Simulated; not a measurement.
# SiGeC (triplet): correlated methods under varied settings, part 2 of 2

Gaussian basis; the settings change from run to run. The steps go on from the part before.

### 7 CCSD(T) on ROHF/6-31G*

Input file in.yaml:

```yaml
crystal:
  periodic: [false, false, false]
  atoms:
    - {symbol: C, position_ang: [0.000000, -1.189587, -0.766512]}
    - {symbol: Ge, position_ang: [0.000000, 0.073797, 0.755332]}
    - {symbol: Si, position_ang: [0.000000, 0.317856, -1.625785]}
basis:
  gaussian: {orbitals: "6-31G*"}
magnetization: {spin_polarized: false, initial_magnetization: 2}
correlation: {method: ccsd_t, electrons: outside_noble_gas}
accuracy: high
scf: {lower_state_search: full}
```

Run with:

```
dft run in.yaml --threads 1 --pin off --events-out ev --progress --plain --max-ram 2393MiB
```

What it wrote:

```text
Functional definition: HF
  name "HF"
  cite "Fock, Z. Phys. 61, 126 (1930) doi:10.1007/BF01340294"
  parent pbe
  exchange = exact_x
  correlation = 0
1304 factors; integrals over basis functions are off by at most 4.1e-9 eV
mean field evaluation 1: about -65351.1837 eV, gradient 2.1e1 eV
mean field evaluation 2: about -65351.2259 eV, gradient 2.1e1 eV
mean field evaluation 4: about -65353.0272 eV, gradient 2.7e0 eV
mean field evaluation 8: about -65353.2147 eV, gradient 1.1e0 eV
mean field evaluation 16: about -65353.3350 eV, gradient 1.1e-1 eV
mean field evaluation 32: about -65353.3162 eV, gradient 3.3e-1 eV
mean field evaluation 64: about -65353.3352 eV, gradient 2.0e-6 eV
mean field evaluation 96: about -65352.6254 eV, gradient 2.6e-6 eV
mean field evaluation 128: about -65351.6578 eV, gradient 6.7e0 eV
mean field evaluation 160: about -65352.8131 eV, gradient 3.1e0 eV
mean field evaluation 192: about -65301.9165 eV, gradient 1.7e2 eV
mean field evaluation 224: about -65352.6254 eV, gradient 3.8e-5 eV
mean field evaluation 256: about -65352.6254 eV, gradient 3.9e-2 eV
mean field evaluation 288: about -65352.4304 eV, gradient 2.2e0 eV
mean field evaluation 320: about -65352.5866 eV, gradient 3.6e-1 eV
mean field evaluation 352: about -65352.6189 eV, gradient 2.6e-1 eV
mean field evaluation 384: about -65352.7053 eV, gradient 4.5e-1 eV
mean field evaluation 416: about -65352.6254 eV, gradient 6.5e-3 eV
mean field evaluation 448: about -65351.3446 eV, gradient 6.5e-3 eV
mean field evaluation 480: about -65351.4564 eV, gradient 3.7e-4 eV
mean field evaluation 512: about -65349.3183 eV, gradient 6.3e0 eV
mean field evaluation 544: about -65350.9689 eV, gradient 2.4e-1 eV
mean field evaluation 576: about -65351.3464 eV, gradient 4.4e-2 eV
mean field evaluation 608: about -65350.6353 eV, gradient 1.3e0 eV
mean field evaluation 640: about -65348.4844 eV, gradient 4.1e-3 eV
mean field evaluation 672: about -65348.8897 eV, gradient 6.8e-3 eV
mean field evaluation 704: about -65348.4833 eV, gradient 2.5e-1 eV
mean field evaluation 736: about -65352.6254 eV, gradient 2.0e-2 eV
mean field evaluation 768: about -65350.1172 eV, gradient 2.0e0 eV
mean field evaluation 800: about -65351.3322 eV, gradient 4.0e-1 eV
mean field evaluation 832: about -65351.0579 eV, gradient 4.0e0 eV
mean field evaluation 864: about -65350.9008 eV, gradient 1.7e0 eV
mean field evaluation 896: about -65347.7113 eV, gradient 1.4e1 eV
mean field -65353.33518216 eV, -2401.6907698629 hartree, gradient 5.9e-8 eV, S^2 2.000000; 23 other end points of the search recorded, 0 dependent functions left out
mean field evaluation 928: about -65353.6569 eV, gradient 3.5e-1 eV
mean field evaluation 960: about -65352.4814 eV, gradient 4.9e0 eV
mean field evaluation 992: about -65353.6353 eV, gradient 7.7e-1 eV
determinant -65353.33518216 eV, -2401.6907698629 hartree, with singles and doubles -65361.27603151 eV, -2401.9825906940 hartree
determinant -65352.65704445 eV, -2401.6658487615 hartree, with singles and doubles -65360.85685898 eV, -2401.9671863874 hartree
determinant -65352.62544794 eV, -2401.6646876111 hartree, with singles and doubles -65360.18568311 eV, -2401.9425211294 hartree
determinant -65351.45635104 eV, -2401.6217240925 hartree, with singles and doubles -65359.14598587 eV, -2401.9043129604 hartree
determinant -65351.34489500 eV, -2401.6176281586 hartree, with singles and doubles -65359.59663116 eV, -2401.9208738695 hartree
determinant -65351.34458408 eV, -2401.6176167327 hartree, with singles and doubles -65359.76137810 eV, -2401.9269282076 hartree
determinant -65350.65573006 eV, -2401.5923018143 hartree, with singles and doubles -65358.27872581 eV, -2401.8724417410 hartree
determinant -65353.33518216 eV, -2401.6907698629 hartree, with singles and doubles -65361.31349590 eV, -2401.9839674848 hartree
determinant -65352.65704445 eV, -2401.6658487615 hartree, with singles and doubles -65360.64262250 eV, -2401.9593133420 hartree
20 core orbitals not correlated: weight in the atoms' cores, before any rotation towards them, 0.999 or more for the frozen orbitals, at most 0.001 for the correlated occupied ones
reference -65353.33518216 eV, -2401.6907698629 hartree; 7, 5 occupied and 42, 44 virtual orbitals, 1304 factors
second order -7.16858961 eV of doubles, -0.14318632 eV of singles
cycle   1  -7.97831531 eV  change   -1.6e-6 eV  update   3.9e-6
cycle   2  -7.97831026 eV  change    5.1e-6 eV  update   2.9e-6
cycle   3  -7.97831190 eV  change   -1.6e-6 eV  update   1.8e-6
cycle   4  -7.97831272 eV  change   -8.2e-7 eV  update   8.2e-7
cycle   5  -7.97831310 eV  change   -3.8e-7 eV  update   4.9e-7
cycle   6  -7.97831309 eV  change    1.7e-8 eV  update   3.5e-7
cycle   7  -7.97831320 eV  change   -1.1e-7 eV  update   2.5e-7
cycle   8  -7.97831322 eV  change   -2.3e-8 eV  update   2.3e-7
cycle   9  -7.97831331 eV  change   -9.3e-8 eV  update   3.6e-7
cycle  10  -7.97831351 eV  change   -2.0e-7 eV  update   2.5e-7
cycle  11  -7.97831370 eV  change   -1.9e-7 eV  update   2.2e-7
cycle  12  -7.97831403 eV  change   -3.2e-7 eV  update   1.5e-7
cycle  13  -7.97831411 eV  change   -8.0e-8 eV  update   6.6e-8
cycle  14  -7.97831411 eV  change   5.4e-10 eV  update   3.0e-8
cycle  15  -7.97831411 eV  change   -5.1e-9 eV  update   1.6e-8
cycle  16  -7.97831412 eV  change   -5.8e-9 eV  update   5.5e-9
cycle  17  -7.97831412 eV  change   -1.9e-9 eV  update   2.3e-9
cycle  18  -7.97831412 eV  change  -5.5e-10 eV  update   1.0e-9
perturbative correction -0.54487096 eV, -0.0200236384 hartree
Total energy: -65361.85836724 eV, -2402.0039911373 hartree
```

Wall time 80 s (1 thread of Arm Neoverse V1, shared host); peak memory 0.28 GiB.

From the report: correlation -8.5232 eV; T1 0.079; largest double amplitude 0.10.

### 8 The runs in one table

```tsv
level	correlated	functions	energy (eV)	time
HF/cc-pVDZ (beside a point charge)		59	-65361.3315	6 s
HF/6-31G		51	-65350.5731	1.9 s
MRCISD+Q(relaxed)(6,6)/STO-3G	outside noble gas	32	-64618.8328	9 s
BCCD(T) on ROHF/cc-pVDZ	outside noble gas	59	-65369.4329	9.5 s
BCCD(T) on ROHF/def2-SVP	outside noble gas	64	-65359.5508	32 s
CCSD(T) on ROHF/6-31G*	outside noble gas	69	-65361.8584	80 s
```

### 9 Results

The summary covers parts 1 to 2.

| quantity | value |
| --- | --- |
| runs | 6 |
| quickest | HF/6-31G, 1.9 s |
| slowest | CCSD(T) on ROHF/6-31G*, 80 s |

What this shows: Total energies in different bases, with other cores or another treatment of relativity can't be set against each other. CCSD(T) on ROHF/6-31G* took 41 times as long as HF/6-31G; the jobs differ in more than the method.
